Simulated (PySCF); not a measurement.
**C2H3I (vinyl iodide): M06-2X/def2-SVP (core potential)**

What is the energy change on altering one bond length of C2H3I (vinyl iodide) at M06-2X/def2-SVP (core potential)? 

The calculation is run with PySCF 2.14.0.

3 further runs of the same task are left out: 3 set aside as unsound or not needed.

## (1) The structure to begin with

C2H3I has 6 atoms, charge 0, and is taken as a singlet. As SMILES, `C=CI`. The coordinates come from a PBE0-D4/def2-TZVP relaxation.

Bond lengths: C1–C2 1.320 Å, C2–I3 2.078 Å, C1–H4 1.083 Å, C1–H5 1.086 Å, C2–H6 1.082 Å. Angles: C1–C2–I3 123.7°, C1–C2–H6 123.5°, I3–C2–H6 112.8°, C2–C1–H4 122.8°, C2–C1–H5 119.6°, H4–C1–H5 117.7°.

## (2) A single-point energy at M06-2X/def2-SVP (core potential)

The input, geometry.xyz:

```xyz
6
C2H3I
C     -0.622970     0.068690    -0.457440
C      0.372870     0.151340     0.404440
I      1.844550    -1.301740     0.608640
H     -0.748780    -0.771200    -1.129510
H     -1.355590     0.868170    -0.507340
H      0.509920     0.984730     1.081200
```

The input, input.py:

```python
from pyscf import gto, dft

mol = gto.Mole()
mol.atom = 'geometry.xyz'
mol.ecp = {'I': 'def2-svp'}
mol.charge = 0
mol.verbose = 3
mol.basis = 'def2-svp'
mol.max_memory = 1860
mol.spin = 0
mol.build()

ks = dft.RKS(mol)
ks.xc = 'm06-2x'
ks.conv_tol = 1e-10
ks.grids.level = 5
ks.kernel()
if not ks.converged:
    ks = ks.newton().run(ks.mo_coeff, ks.mo_occ)

energy = ks.e_tot
print('E(%s) = %.9f' % ('M06-2X', energy))
```

Command:

```sh
OMP_NUM_THREADS=1 python input.py
```

The log of the run:

```text
converged SCF energy = -375.504779194744
E(M06-2X) = -375.504779195
```

It took 21 s on 1 thread of Arm Neoverse V2, shared host; peak memory 0.36 GiB.

## (3) The distorted shape, same level

The input, input.py:

```python
from pyscf import gto, dft

mol = gto.M(
    atom=[
    ('C', (-1.800322, 1.231162, -0.620801)),
    ('C', (-0.804482, 1.313812, 0.241079)),
    ('I', (1.844550, -1.301740, 0.608640)),
    ('H', (-1.926132, 0.391272, -1.292871)),
    ('H', (-2.532942, 2.030642, -0.670701)),
    ('H', (-0.667432, 2.147202, 0.917839)),
],
    verbose=4,
    max_memory=1860,
    basis='def2-svp',
    ecp={'I': 'def2-svp'},
)

mf = dft.RKS(mol)
mf.xc = 'm06-2x'
mf.grids.level = 5
mf.conv_tol = 1e-10
mf.kernel()
if not mf.converged:
    mf = mf.newton().run(mf.mo_coeff, mf.mo_occ)

energy = mf.e_tot
print('E = %.10f Eh' % energy)
```

Command:

```sh
OMP_NUM_THREADS=1 python input.py
```

The log of the run:

```text
PySCF version 2.14.0

[INPUT] num. atoms = 6
[INPUT] num. electrons = 40
[INPUT] charge = 0
[INPUT] spin (= nelec alpha-beta = 2S) = 0
[INPUT] symmetry False subgroup None
[INPUT] Mole.unit = angstrom
[INPUT] Symbol           X                Y                Z      unit          X                Y                Z       unit  Magmom
[INPUT]  1 C     -1.800322000000   1.231162000000  -0.620801000000 AA   -3.402115516029   2.326558994972  -1.173143867856 Bohr   0.0
[INPUT]  2 C     -0.804482000000   1.313812000000   0.241079000000 AA   -1.520250652142   2.482744859167   0.455573284384 Bohr   0.0
[INPUT]  3 I      1.844550000000  -1.301740000000   0.608640000000 AA    3.485694323066  -2.459932085391   1.150162908455 Bohr   0.0
[INPUT]  4 H     -1.926132000000   0.391272000000  -1.292871000000 AA   -3.639861959761   0.739396920211  -2.443172104393 Bohr   0.0
[INPUT]  5 H     -2.532942000000   2.030642000000  -0.670701000000 AA   -4.786566669408   3.837357237039  -1.267441201472 Bohr   0.0
[INPUT]  6 H     -0.667432000000   2.147202000000   0.917839000000 AA   -1.261263686771   4.057623714118   1.734464336445 Bohr   0.0

nuclear repulsion = 75.221646585861
number of shells = 31
number of NR pGTOs = 130
number of NR cGTOs = 69
basis = def2-svp
ecp = {'I': 'def2-svp'}

******** <class 'pyscf.dft.rks.RKS'> ********
method = RKS
initial guess = minao
damping factor = 0
level_shift factor = 0
DIIS = <class 'pyscf.scf.diis.CDIIS'>
diis_start_cycle = 1
diis_space = 8
diis_damp = 0
SCF conv_tol = 1e-10
SCF conv_tol_grad = None
SCF max_cycles = 50
direct_scf = True
direct_scf_tol = 1e-13
XC library pyscf.dft.libxc version 7.0.0
    S. Lehtola, C. Steigemann, M. J.T. Oliveira, and M. A.L. Marques.,  SoftwareX 7, 1–5 (2018)
XC functionals = m06-2x
    Y. Zhao and D. G. Truhlar.,  Theor. Chem. Acc. 120, 215 (2008)
    Y. Zhao and D. G. Truhlar.,  Theor. Chem. Acc. 120, 215 (2008)
radial grids:
    Treutler-Ahlrichs [JCP 102, 346 (1995); DOI:10.1063/1.469408] (M4) radial grids

becke partition: Becke, JCP 88, 2547 (1988); DOI:10.1063/1.454033
pruning grids: <function nwchem_prune>
grids dens level: 5
symmetrized grids: False
atomic radii adjust function: <function treutler_atomic_radii_adjust>
small_rho_cutoff = 0
Set gradient conv threshold to 1e-05
Initial guess from minao.
tot grids = 203400
init E= -344.172044179758
  HOMO = -0.524307838096496  LUMO = -0.463428218031098  gap/eV = 1.65662
cycle= 1 E= -373.958379737212  delta_E= -29.8  |g|= 2.58  |ddm|= 7.99
  HOMO = -0.0412179974751048  LUMO = 0.0111809493867518  gap/eV = 1.42585
cycle= 2 E= -368.020303776782  delta_E= 5.94  |g|= 2.91  |ddm|= 15.4
  HOMO = 0.0328939445688139  LUMO = 0.0605584032031903  gap/eV = 0.75279
cycle= 3 E= -371.636372270684  delta_E= -3.62  |g|=    2  |ddm|= 24.4
  HOMO = -0.296750302995168  LUMO = -0.176895035258369  gap/eV = 3.26143
cycle= 4 E= -375.201861417044  delta_E= -3.57  |g|= 0.412  |ddm|= 18.9
  HOMO = -0.207041717498553  LUMO = -0.193974008606368  gap/eV = 0.35559
cycle= 5 E= -375.162822163334  delta_E= 0.039  |g|= 0.703  |ddm|= 1.91
  HOMO = -0.232839095071083  LUMO = -0.169320337808664  gap/eV = 1.72843
cycle= 6 E= -375.297816355846  delta_E= -0.135  |g|= 0.343  |ddm|= 0.427
  HOMO = -0.266866985206105  LUMO = -0.175865001375429  gap/eV = 2.47629
cycle= 7 E= -375.329587351957  delta_E= -0.0318  |g|= 0.246  |ddm|= 0.232
  HOMO = -0.299192108238649  LUMO = -0.167576066691948  gap/eV = 3.58145
cycle= 8 E= -375.357499067846  delta_E= -0.0279  |g|= 0.0722  |ddm|= 0.505
  HOMO = -0.294670636471888  LUMO = -0.171581237606071  gap/eV = 3.34943
cycle= 9 E= -375.35995708309  delta_E= -0.00246  |g|= 0.00923  |ddm|= 0.0984
  HOMO = -0.29382995809905  LUMO = -0.171404190744154  gap/eV = 3.33137
cycle= 10 E= -375.359995311355  delta_E= -3.82e-05  |g|= 0.00291  |ddm|= 0.0136
  HOMO = -0.293496095924441  LUMO = -0.171250954370567  gap/eV = 3.32646
cycle= 11 E= -375.359998459391  delta_E= -3.15e-06  |g|= 0.000905  |ddm|= 0.00424
  HOMO = -0.293430923879586  LUMO = -0.17128601165677  gap/eV = 3.32373
cycle= 12 E= -375.359998751755  delta_E= -2.92e-07  |g|= 0.000333  |ddm|= 0.00107
  HOMO = -0.293374137951031  LUMO = -0.171280311797616  gap/eV = 3.32234
cycle= 13 E= -375.359998811738  delta_E= -6e-08  |g|= 3.17e-05  |ddm|= 0.00068
  HOMO = -0.293374637365768  LUMO = -0.171280491685284  gap/eV = 3.32235
cycle= 14 E= -375.359998815816  delta_E= -4.08e-09  |g|= 1.94e-05  |ddm|= 0.000248
  HOMO = -0.293376534420067  LUMO = -0.17128005944565  gap/eV = 3.32241
cycle= 15 E= -375.359998818419  delta_E= -2.6e-09  |g|= 1.23e-05  |ddm|= 0.000248
  HOMO = -0.293376175762256  LUMO = -0.171279550146295  gap/eV = 3.32242
cycle= 16 E= -375.359998819608  delta_E= -1.19e-09  |g|= 5.61e-06  |ddm|= 0.000242
  HOMO = -0.293375926449021  LUMO = -0.171280151129428  gap/eV = 3.32240
cycle= 17 E= -375.359998819707  delta_E= -9.89e-11  |g|= 2.53e-06  |ddm|= 6.72e-05
  HOMO = -0.29337634708565  LUMO = -0.17127959823298  gap/eV = 3.32242
Extra cycle  E= -375.359998819696  delta_E= 1.01e-11  |g|= 6.38e-06  |ddm|= 1.27e-05
converged SCF energy = -375.359998819696
E = -375.3599988197 Eh
```

It took 27 s on 1 thread of Arm Neoverse V2, shared host; peak memory 0.36 GiB.

## (4) Results

Level: M06-2X/def2-SVP (core potential).

| quantity | value |
| --- | --- |
| first shape: total energy | -375.50478 Eh |
| first shape: dipole moment | 1.28 D |
| first shape: HOMO energy | -8.12 eV |
| first shape: LUMO energy | 0.48 eV |
| first shape: HOMO–LUMO gap | 8.59 eV |
| distorted shape: total energy | -375.36000 Eh |
| distorted shape: dipole moment | 5.31 D |
| distorted shape: HOMO energy | -7.98 eV |
| distorted shape: LUMO energy | -4.66 eV |
| distorted shape: HOMO–LUMO gap | 3.32 eV |
| energy change with the C2–I3 bond stretched from 2.078 to 3.741 Å | 3.940 eV |

One bond (distorted shape) is far stretched, which a spin-restricted single reference describes badly; a broken-symmetry solution may lie lower. With the C2–I3 bond stretched from 2.078 to 3.741 Å the energy rises by 3.94 eV (91 kcal/mol). The first shape isn't relaxed at this level, so the change isn't measured from a minimum. A restricted reference can't describe the breaking bond well at this length.
